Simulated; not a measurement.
# CoO+ (triplet): PBE, r2SCAN, PBE0, B3LYP, wB97M-V, B2PLYP, RPA-PBE over vertical gaps between states, def2-TZVPP

Aim: run CoO+ (triplet) with these functionals over vertical gaps between states, and hold them against the top wave-function level at the same points.

Method: def2-TZVPP, all electrons in the functionals, frozen cores in the correlation of double hybrids and RPA; program: unnamed code, Gaussian basis.

To be run: PBE, r2SCAN, PBE0, B3LYP, wB97M-V, B2PLYP, RPA-PBE, at charge 1, triplet; charge 1, singlet; charge 1, quintet.

4 further runs of the same task are left out: 4 set aside as unsound or not needed.

**1. The geometry**

The geometry is a PBE0/def2-TZVP stationary point (not a proven minimum).

2 atoms, charge 1, spin multiplicity 3.

Atoms are counted from 1 here; the program's logs count them from 0.

Bond lengths: Co1–O2 1.703 Å.

No dispersion term is added; wB97M-V holds VV10 nonlocal correlation. B3LYP takes the VWN-RPA correlation.

The geometry shown and the zero of energy belong to the point charge 1, triplet. The yardstick, UCCSD(T), and other wave-function levels (R restricted, U unrestricted, valence and pair active spaces) come from earlier runs.

**2. PBE, charge 1, triplet**

The input, in.yaml:

```yaml
crystal:
  periodic: [false, false, false]
  atoms:
    - {symbol: Co, position_ang: [0.000000, 0.000000, 0.000000]}
    - {symbol: O, position_ang: [0.000000, 0.000000, 1.703400]}
basis:
  gaussian: {orbitals: def2-TZVPP}
total_charge: 1
magnetization: {spin_polarized: true, initial_magnetization: 2}
hamiltonian: {xc: {name: PBE}}
output: {orbitals: {seedname: orbitals}}
```

Started as:

```
$ dft run in.yaml --threads 2 --pin off --events-out ev --progress --plain --max-ram 23808MiB --backend cuda --devices 0, --max-vram 18GiB
```

The log of the run:

```text
Functional definition: PBE
  name "PBE"
  cite "Perdew, Burke & Ernzerhof, Phys. Rev. Lett. 77, 3865 (1996) doi:10.1103/PhysRevLett.77.3865"
  parent pbe
  parameter kappa = 0.804
  parameter beta = 0.06672455060314922
  exchange = pbe_x(kappa = kappa, mu = beta*pi^2/3)
  correlation = pbe_c(beta = beta)
637 factors; their error is unknown
mean field evaluation 1: about -39616.0542 eV, gradient 1.5e2 eV
mean field evaluation 2: about -39083.6411 eV, gradient 3.5e2 eV
mean field evaluation 4: about -39562.5041 eV, gradient 1.7e2 eV
mean field evaluation 8: about -39655.5365 eV, gradient 3.8e0 eV
mean field evaluation 16: about -39655.8285 eV, gradient 2.4e-5 eV
mean field evaluation 32: about -39605.5291 eV, gradient 4.3e1 eV
mean field evaluation 64: about -39655.8462 eV, gradient 8.3e-6 eV
mean field evaluation 96: about -39647.8344 eV, gradient 5.4e1 eV
mean field evaluation 128: about -39654.5009 eV, gradient 2.3e1 eV
mean field evaluation 160: about -39655.2494 eV, gradient 8.3e-1 eV
mean field evaluation 192: about -39655.4512 eV, gradient 2.4e-6 eV
mean field evaluation 224: about -39655.8285 eV, gradient 3.9e-5 eV
mean field evaluation 256: about -39655.8452 eV, gradient 6.6e-1 eV
mean field evaluation 288: about -39655.8460 eV, gradient 1.6e-2 eV
mean field evaluation 320: about -39655.0286 eV, gradient 9.6e-1 eV
mean field evaluation 352: about -39655.8430 eV, gradient 7.3e-2 eV
mean field -39655.84617757 eV, -1457.3254673276 hartree, gradient 7.0e-6 eV, S^2 3.005677; 21 other end points of the search recorded, 0 dependent functions left out
reference -39655.84620687 eV, -1457.3254684046 hartree; 18, 16 occupied and 77, 79 virtual orbitals, 637 factors
Total energy: -39655.84620687 eV, -1457.3254684046 hartree
```

Run time: 28 s. Hardware: 1 × H100 (card shared with other runs) with 2 threads of AMD EPYC 7R13, shared host; peak host memory 0.79 GiB.

From the report: ⟨S²⟩ of the determinant 3.006 (pure triplet: 2.00). The determinant is far from a pure spin state, so its energy mixes those of several spin states (harmless only where they are near-degenerate, as at dissociation).

**3. PBE, charge 1, singlet**

in.yaml, as its differences from that of step 2:

```diff
@@ -8,3 +8,3 @@
 total_charge: 1
-magnetization: {spin_polarized: true, initial_magnetization: 2}
+magnetization: {spin_polarized: true, initial_magnetization: 0}
 hamiltonian: {xc: {name: PBE}}
```

Started as:

```
$ dft run in.yaml --threads 1 --pin off --events-out ev --progress --plain --max-ram 3968MiB --backend cpu
```

The log of the run, cut to the lines that bear on the results:

```text
Functional definition: PBE
  name "PBE"
  cite "Perdew, Burke & Ernzerhof, Phys. Rev. Lett. 77, 3865 (1996) doi:10.1103/PhysRevLett.77.3865"
  parent pbe
[...]
637 factors; their error is unknown
[...]
mean field -39655.69045348 eV, -1457.3197445730 hartree, gradient 6.4e-7 eV, S^2 2.011061; 24 other end points of the search recorded, 0 dependent functions left out
reference -39655.69048319 eV, -1457.3197456647 hartree; 17, 17 occupied and 78, 78 virtual orbitals, 637 factors
Total energy: -39655.69048319 eV, -1457.3197456647 hartree
```

Wall time 33 s (1 thread of AMD EPYC 7R13, shared host).

From the report: ⟨S²⟩ of the determinant 2.011 (pure singlet: 0.00). The determinant is far from a pure spin state, so its energy mixes those of several spin states (harmless only where they are near-degenerate, as at dissociation).

From charge 1, triplet: +15.0 kJ/mol.

**4. PBE, charge 1, quintet**

in.yaml, as its differences from that of step 3:

```diff
@@ -8,3 +8,3 @@
 total_charge: 1
-magnetization: {spin_polarized: true, initial_magnetization: 0}
+magnetization: {spin_polarized: true, initial_magnetization: 4}
 hamiltonian: {xc: {name: PBE}}
```

Started as:

```
$ dft run in.yaml --threads 2 --pin off --events-out ev --progress --plain --max-ram 23808MiB --backend cuda --devices 0, --max-vram 18GiB
```

The log of the run:

```text
Functional definition: PBE
  name "PBE"
  cite "Perdew, Burke & Ernzerhof, Phys. Rev. Lett. 77, 3865 (1996) doi:10.1103/PhysRevLett.77.3865"
  parent pbe
  parameter kappa = 0.804
  parameter beta = 0.06672455060314922
  exchange = pbe_x(kappa = kappa, mu = beta*pi^2/3)
  correlation = pbe_c(beta = beta)
637 factors; their error is unknown
mean field evaluation 1: about -39629.2081 eV, gradient 1.2e2 eV
mean field evaluation 2: about -39179.4471 eV, gradient 3.2e2 eV
mean field evaluation 4: about -39647.9601 eV, gradient 5.9e1 eV
mean field evaluation 8: about -39652.5256 eV, gradient 4.0e1 eV
mean field evaluation 16: about -39656.6314 eV, gradient 1.5e-2 eV
mean field evaluation 32: about -39656.6304 eV, gradient 1.2e-1 eV
mean field -39656.63135444 eV, -1457.3543220454 hartree, gradient 6.8e-6 eV, S^2 6.006489; 3 other end points of the search recorded, 0 dependent functions left out
reference -39656.63138391 eV, -1457.3543231283 hartree; 19, 15 occupied and 76, 80 virtual orbitals, 637 factors
Total energy: -39656.63138391 eV, -1457.3543231283 hartree
```

Wall time 1.9 s (1 × H100 (card shared with other runs) with 2 threads of AMD EPYC 7R13, shared host); peak host memory 0.78 GiB.

From the report: ⟨S²⟩ of the determinant 6.006 (pure quintet: 6.00).

From charge 1, triplet: -75.8 kJ/mol.

**5. r2SCAN, charge 1, triplet**

The input, in.yaml:

```yaml
crystal:
  periodic: [false, false, false]
  atoms:
    - {symbol: Co, position_ang: [0.000000, 0.000000, 0.000000]}
    - {symbol: O, position_ang: [0.000000, 0.000000, 1.703400]}
basis:
  gaussian: {orbitals: def2-TZVPP}
total_charge: 1
magnetization: {spin_polarized: true, initial_magnetization: 2}
hamiltonian: {xc: {name: r2SCAN}}
```

Launched as before.

The log of the run, cut to the lines that bear on the results:

```text
Functional definition: r2SCAN
  name "r2SCAN"
  cite "Furness, Kaplan, Ning, Perdew & Sun, J. Phys. Chem. Lett. 11, 8208 (2020) doi:10.1021/acs.jpclett.0c02405"
  cite "Furness, Kaplan, Ning, Perdew & Sun, J. Phys. Chem. Lett. 11, 9248 (2020) doi:10.1021/acs.jpclett.0c03077"
  parent r2scan
[...]
637 factors; their error is unknown
[...]
mean field -39662.84311926 eV, -1457.5826001920 hartree, gradient 1.2e-6 eV, S^2 3.012255; 23 other end points of the search recorded, 0 dependent functions left out
reference -39662.84312936 eV, -1457.5826005635 hartree; 18, 16 occupied and 77, 79 virtual orbitals, 637 factors
Total energy: -39662.84312936 eV, -1457.5826005635 hartree
```

Run time: 53 s. Hardware: 1 × H100 (card shared with other runs) with 2 threads of AMD EPYC 7R13, shared host; peak host memory 0.81 GiB.

From the report: ⟨S²⟩ of the determinant 3.012 (pure triplet: 2.00). The determinant is far from a pure spin state, so its energy mixes those of several spin states (harmless only where they are near-degenerate, as at dissociation).

**6. r2SCAN, charge 1, singlet**

in.yaml, as its differences from that of step 5:

```diff
@@ -8,3 +8,3 @@
 total_charge: 1
-magnetization: {spin_polarized: true, initial_magnetization: 2}
+magnetization: {spin_polarized: true, initial_magnetization: 0}
 hamiltonian: {xc: {name: r2SCAN}}
```

Started as:

```
$ dft run in.yaml --threads 1 --pin off --events-out ev --progress --plain --max-ram 3968MiB --backend cpu
```

The log of the run, cut to the lines that bear on the results:

```text
Functional definition: r2SCAN
  name "r2SCAN"
  cite "Furness, Kaplan, Ning, Perdew & Sun, J. Phys. Chem. Lett. 11, 8208 (2020) doi:10.1021/acs.jpclett.0c02405"
  cite "Furness, Kaplan, Ning, Perdew & Sun, J. Phys. Chem. Lett. 11, 9248 (2020) doi:10.1021/acs.jpclett.0c03077"
  parent r2scan
[...]
637 factors; their error is unknown
[...]
mean field -39662.74158900 eV, -1457.5788690238 hartree, gradient 1.2e-5 eV, S^2 2.026281; 13 other end points of the search recorded, 0 dependent functions left out
reference -39662.74159924 eV, -1457.5788694003 hartree; 17, 17 occupied and 78, 78 virtual orbitals, 637 factors
Total energy: -39662.74159924 eV, -1457.5788694003 hartree
```

It took 57 s on 1 thread of AMD EPYC 7R13, shared host.

From the report: ⟨S²⟩ of the determinant 2.026 (pure singlet: 0.00). The determinant is far from a pure spin state, so its energy mixes those of several spin states (harmless only where they are near-degenerate, as at dissociation).

From charge 1, triplet: +9.8 kJ/mol.

**7. r2SCAN, charge 1, quintet**

in.yaml, as its differences from that of step 6:

```diff
@@ -8,3 +8,3 @@
 total_charge: 1
-magnetization: {spin_polarized: true, initial_magnetization: 0}
+magnetization: {spin_polarized: true, initial_magnetization: 4}
 hamiltonian: {xc: {name: r2SCAN}}
```

Started as:

```
$ dft run in.yaml --threads 2 --pin off --events-out ev --progress --plain --max-ram 23808MiB --backend cuda --devices 0, --max-vram 18GiB
```

The log of the run, cut to the lines that bear on the results:

```text
Functional definition: r2SCAN
  name "r2SCAN"
  cite "Furness, Kaplan, Ning, Perdew & Sun, J. Phys. Chem. Lett. 11, 8208 (2020) doi:10.1021/acs.jpclett.0c02405"
  cite "Furness, Kaplan, Ning, Perdew & Sun, J. Phys. Chem. Lett. 11, 9248 (2020) doi:10.1021/acs.jpclett.0c03077"
  parent r2scan
[...]
637 factors; their error is unknown
[...]
mean field -39663.55993906 eV, -1457.6089428339 hartree, gradient 4.6e-5 eV, S^2 6.013594; 3 other end points of the search recorded, 0 dependent functions left out
reference -39663.55994946 eV, -1457.6089432162 hartree; 19, 15 occupied and 76, 80 virtual orbitals, 637 factors
Total energy: -39663.55994946 eV, -1457.6089432162 hartree
```

Wall time 1.7 s (1 × H100 (card shared with other runs) with 2 threads of AMD EPYC 7R13, shared host); peak host memory 0.8 GiB.

From the report: ⟨S²⟩ of the determinant 6.014 (pure quintet: 6.00).

From charge 1, triplet: -69.2 kJ/mol.

**8. PBE0, charge 1, triplet**

in.yaml, as its differences from that of step 7:

```diff
@@ -8,3 +8,4 @@
 total_charge: 1
-magnetization: {spin_polarized: true, initial_magnetization: 4}
-hamiltonian: {xc: {name: r2SCAN}}
+magnetization: {spin_polarized: true, initial_magnetization: 2}
+hamiltonian: {xc: {name: PBE0}}
+output: {orbitals: {seedname: orbitals}}
```

Launched as before.

The log of the run, cut to the lines that bear on the results:

```text
Functional definition: PBE0
  name "PBE0"
  cite "Adamo & Barone, J. Chem. Phys. 110, 6158 (1999) doi:10.1063/1.478522"
  cite "Perdew, Burke & Ernzerhof, Phys. Rev. Lett. 77, 3865 (1996) doi:10.1103/PhysRevLett.77.3865"
  parent pbe
[...]
722 factors; their error is unknown
[...]
mean field -39655.55134901 eV, -1457.3146325780 hartree, gradient 6.1e-6 eV, S^2 3.014601; 12 other end points of the search recorded, 0 dependent functions left out
reference -39655.55137088 eV, -1457.3146333815 hartree; 18, 16 occupied and 77, 79 virtual orbitals, 722 factors
Total energy: -39655.55137088 eV, -1457.3146333815 hartree
```

Run time: 44 s. Hardware: 1 × H100 (card shared with other runs) with 2 threads of AMD EPYC 7R13, shared host; peak host memory 0.8 GiB.

From the report: ⟨S²⟩ of the determinant 3.015 (pure triplet: 2.00). The determinant is far from a pure spin state, so its energy mixes those of several spin states (harmless only where they are near-degenerate, as at dissociation).

**9. PBE0, charge 1, singlet**

in.yaml, as its differences from that of step 8:

```diff
@@ -8,3 +8,3 @@
 total_charge: 1
-magnetization: {spin_polarized: true, initial_magnetization: 2}
+magnetization: {spin_polarized: true, initial_magnetization: 0}
 hamiltonian: {xc: {name: PBE0}}
```

Started as:

```
$ dft run in.yaml --threads 1 --pin off --events-out ev --progress --plain --max-ram 3968MiB --backend cpu
```

The log of the run, cut to the lines that bear on the results:

```text
Functional definition: PBE0
  name "PBE0"
  cite "Adamo & Barone, J. Chem. Phys. 110, 6158 (1999) doi:10.1063/1.478522"
  cite "Perdew, Burke & Ernzerhof, Phys. Rev. Lett. 77, 3865 (1996) doi:10.1103/PhysRevLett.77.3865"
  parent pbe
[...]
722 factors; their error is unknown
[...]
mean field -39655.23429991 eV, -1457.3029812386 hartree, gradient 3.6e-6 eV, S^2 2.023911; 12 other end points of the search recorded, 0 dependent functions left out
reference -39655.23432227 eV, -1457.3029820602 hartree; 17, 17 occupied and 78, 78 virtual orbitals, 722 factors
Total energy: -39655.23432227 eV, -1457.3029820602 hartree
```

Run time: 25 s. Hardware: 1 thread of AMD EPYC 7R13, shared host; peak memory 0.29 GiB.

From the report: ⟨S²⟩ of the determinant 2.024 (pure singlet: 0.00). The determinant is far from a pure spin state, so its energy mixes those of several spin states (harmless only where they are near-degenerate, as at dissociation).

From charge 1, triplet: +30.6 kJ/mol.

**10. PBE0, charge 1, quintet**

in.yaml, as its differences from that of step 9:

```diff
@@ -8,3 +8,3 @@
 total_charge: 1
-magnetization: {spin_polarized: true, initial_magnetization: 0}
+magnetization: {spin_polarized: true, initial_magnetization: 4}
 hamiltonian: {xc: {name: PBE0}}
```

Started as:

```
$ dft run in.yaml --threads 2 --pin off --events-out ev --progress --plain --max-ram 23808MiB --backend cuda --devices 0, --max-vram 18GiB
```

The log of the run:

```text
Functional definition: PBE0
  name "PBE0"
  cite "Adamo & Barone, J. Chem. Phys. 110, 6158 (1999) doi:10.1063/1.478522"
  cite "Perdew, Burke & Ernzerhof, Phys. Rev. Lett. 77, 3865 (1996) doi:10.1103/PhysRevLett.77.3865"
  parent pbe
  parameter a = 0.25
  parameter kappa = 0.804
  parameter beta = 0.06672455060314922
  exchange = (1 - a)*pbe_x(kappa = kappa, mu = beta*pi^2/3) + a*exact_x
  correlation = pbe_c(beta = beta)
722 factors; their error is unknown
mean field evaluation 1: about -39634.0731 eV, gradient 1.1e2 eV
mean field evaluation 2: about -39241.8160 eV, gradient 3.1e2 eV
mean field evaluation 4: about -39653.8455 eV, gradient 2.4e1 eV
mean field evaluation 8: about -39655.8881 eV, gradient 2.5e0 eV
mean field evaluation 16: about -39656.0610 eV, gradient 2.1e-3 eV
mean field evaluation 32: about -39656.0628 eV, gradient 3.2e-4 eV
mean field -39656.06282514 eV, -1457.3334289789 hartree, gradient 1.0e-5 eV, S^2 6.018635; 5 other end points of the search recorded, 0 dependent functions left out
reference -39656.06284771 eV, -1457.3334298086 hartree; 19, 15 occupied and 76, 80 virtual orbitals, 722 factors
Total energy: -39656.06284771 eV, -1457.3334298086 hartree
```

Wall time 2.3 s (1 × H100 (card shared with other runs) with 2 threads of AMD EPYC 7R13, shared host); peak host memory 0.8 GiB.

From the report: ⟨S²⟩ of the determinant 6.019 (pure quintet: 6.00).

From charge 1, triplet: -49.4 kJ/mol.

**11. B3LYP, charge 1, triplet**

The input, in.yaml:

```yaml
crystal:
  periodic: [false, false, false]
  atoms:
    - {symbol: Co, position_ang: [0.000000, 0.000000, 0.000000]}
    - {symbol: O, position_ang: [0.000000, 0.000000, 1.703400]}
basis:
  gaussian: {orbitals: def2-TZVPP}
total_charge: 1
magnetization: {spin_polarized: true, initial_magnetization: 2}
hamiltonian: {xc: {name: B3LYP}}
```

Same command.

The log of the run, cut to the lines that bear on the results:

```text
Functional definition: B3LYP
  name "B3LYP"
  cite "Stephens, Devlin, Chabalowski & Frisch, J. Phys. Chem. 98, 11623 (1994) doi:10.1021/j100096a001"
  cite "Becke, Phys. Rev. A 38, 3098 (1988) doi:10.1103/PhysRevA.38.3098"
  cite "Lee, Yang & Parr, Phys. Rev. B 37, 785 (1988) doi:10.1103/PhysRevB.37.785"
  cite "Vosko, Wilk & Nusair, Can. J. Phys. 58, 1200 (1980) doi:10.1139/p80-159"
[...]
707 factors; their error is unknown
[...]
mean field -39665.02368730 eV, -1457.6627345896 hartree, gradient 5.6e-6 eV, S^2 3.012734; 16 other end points of the search recorded, 0 dependent functions left out
reference -39665.02385847 eV, -1457.6627408801 hartree; 18, 16 occupied and 77, 79 virtual orbitals, 707 factors
Total energy: -39665.02385847 eV, -1457.6627408801 hartree
```

Run time: 52 s. Hardware: 1 × H100 (card shared with other runs) with 2 threads of AMD EPYC 7R13, shared host; peak host memory 0.8 GiB.

From the report: ⟨S²⟩ of the determinant 3.013 (pure triplet: 2.00). The determinant is far from a pure spin state, so its energy mixes those of several spin states (harmless only where they are near-degenerate, as at dissociation).

**12. B3LYP, charge 1, singlet**

in.yaml, as its differences from that of step 11:

```diff
@@ -8,3 +8,3 @@
 total_charge: 1
-magnetization: {spin_polarized: true, initial_magnetization: 2}
+magnetization: {spin_polarized: true, initial_magnetization: 0}
 hamiltonian: {xc: {name: B3LYP}}
```

Started as:

```
$ dft run in.yaml --threads 1 --pin off --events-out ev --progress --plain --max-ram 3968MiB --backend cpu
```

The log of the run, cut to the lines that bear on the results:

```text
Functional definition: B3LYP
  name "B3LYP"
  cite "Stephens, Devlin, Chabalowski & Frisch, J. Phys. Chem. 98, 11623 (1994) doi:10.1021/j100096a001"
  cite "Becke, Phys. Rev. A 38, 3098 (1988) doi:10.1103/PhysRevA.38.3098"
  cite "Lee, Yang & Parr, Phys. Rev. B 37, 785 (1988) doi:10.1103/PhysRevB.37.785"
  cite "Vosko, Wilk & Nusair, Can. J. Phys. 58, 1200 (1980) doi:10.1139/p80-159"
[...]
707 factors; their error is unknown
[...]
mean field -39664.78719600 eV, -1457.6540436946 hartree, gradient 1.2e-5 eV, S^2 2.021047; 10 other end points of the search recorded, 0 dependent functions left out
reference -39664.78737076 eV, -1457.6540501170 hartree; 17, 17 occupied and 78, 78 virtual orbitals, 707 factors
Total energy: -39664.78737076 eV, -1457.6540501170 hartree
```

Wall time 44 s (1 thread of AMD EPYC 7R13, shared host); peak memory 0.27 GiB.

From the report: ⟨S²⟩ of the determinant 2.021 (pure singlet: 0.00). The determinant is far from a pure spin state, so its energy mixes those of several spin states (harmless only where they are near-degenerate, as at dissociation).

From charge 1, triplet: +22.8 kJ/mol.

**13. B3LYP, charge 1, quintet**

in.yaml, as its differences from that of step 12:

```diff
@@ -8,3 +8,3 @@
 total_charge: 1
-magnetization: {spin_polarized: true, initial_magnetization: 0}
+magnetization: {spin_polarized: true, initial_magnetization: 4}
 hamiltonian: {xc: {name: B3LYP}}
```

Started as:

```
$ dft run in.yaml --threads 2 --pin off --events-out ev --progress --plain --max-ram 23808MiB --backend cuda --devices 0, --max-vram 18GiB
```

The log of the run, cut to the lines that bear on the results:

```text
Functional definition: B3LYP
  name "B3LYP"
  cite "Stephens, Devlin, Chabalowski & Frisch, J. Phys. Chem. 98, 11623 (1994) doi:10.1021/j100096a001"
  cite "Becke, Phys. Rev. A 38, 3098 (1988) doi:10.1103/PhysRevA.38.3098"
  cite "Lee, Yang & Parr, Phys. Rev. B 37, 785 (1988) doi:10.1103/PhysRevB.37.785"
  cite "Vosko, Wilk & Nusair, Can. J. Phys. 58, 1200 (1980) doi:10.1139/p80-159"
[...]
707 factors; their error is unknown
[...]
mean field -39665.61984122 eV, -1457.6846428420 hartree, gradient 1.4e-5 eV, S^2 6.017442; 3 other end points of the search recorded, 0 dependent functions left out
reference -39665.62001381 eV, -1457.6846491845 hartree; 19, 15 occupied and 76, 80 virtual orbitals, 707 factors
Total energy: -39665.62001381 eV, -1457.6846491845 hartree
```

Wall time 2 s (1 × H100 (card shared with other runs) with 2 threads of AMD EPYC 7R13, shared host); peak host memory 0.8 GiB.

From the report: ⟨S²⟩ of the determinant 6.017 (pure quintet: 6.00).

From charge 1, triplet: -57.5 kJ/mol.

**14. wB97M-V, charge 1, triplet**

in.yaml, as its differences from that of step 13:

```diff
@@ -8,3 +8,4 @@
 total_charge: 1
-magnetization: {spin_polarized: true, initial_magnetization: 4}
-hamiltonian: {xc: {name: B3LYP}}
+magnetization: {spin_polarized: true, initial_magnetization: 2}
+hamiltonian: {xc: {name: wB97M-V}}
+output: {orbitals: {seedname: orbitals}}
```

Same command.

The log of the run, cut to the lines that bear on the results:

```text
Functional definition: wB97M-V
  name "wB97M-V"
  cite "Mardirossian & Head-Gordon, J. Chem. Phys. 144, 214110 (2016) doi:10.1063/1.4952647"
  cite "Becke, J. Chem. Phys. 107, 8554 (1997) doi:10.1063/1.475007"
  cite "Vydrov & Van Voorhis, J. Chem. Phys. 133, 244103 (2010) doi:10.1063/1.3521275"
  # Of w^i u^j: cxij and so on, Table III.
[...]
  gx(w, u) = 1 - cx + cx01*u + cx10*w
  gss(w, u) = css00 + css04*u^4 + css10*w + css20*w^2 + css43*w^4*u^3
  gos(w, u) = cos00 + cos10*w + (cos20 + cos21*u)*w^2 + (cos60 + cos61*u)*w^6
[...]
      + integral(e_c_pw_mod_opposite_spin*gos(b97_w_opposite, b97_u_opposite)) + vv10(b, c)
692 factors; their error is unknown
90 factors; integrals over basis functions are off by at most 7.6e-5 eV
[...]
mean field -39661.21305811 eV, -1457.5226965499 hartree, gradient 2.3e-6 eV, S^2 3.011278; 21 other end points of the search recorded, 0 dependent functions left out
reference -39661.21309103 eV, -1457.5226977594 hartree; 18, 16 occupied and 77, 79 virtual orbitals, 692 factors
Total energy: -39661.21309103 eV, -1457.5226977594 hartree
```

It took 3.5 min on 1 × H100 (card shared with other runs) with 2 threads of AMD EPYC 7R13, shared host; peak host memory 0.87 GiB.

From the report: ⟨S²⟩ of the determinant 3.011 (pure triplet: 2.00). The determinant is far from a pure spin state, so its energy mixes those of several spin states (harmless only where they are near-degenerate, as at dissociation).

[end of part 1 of 2]
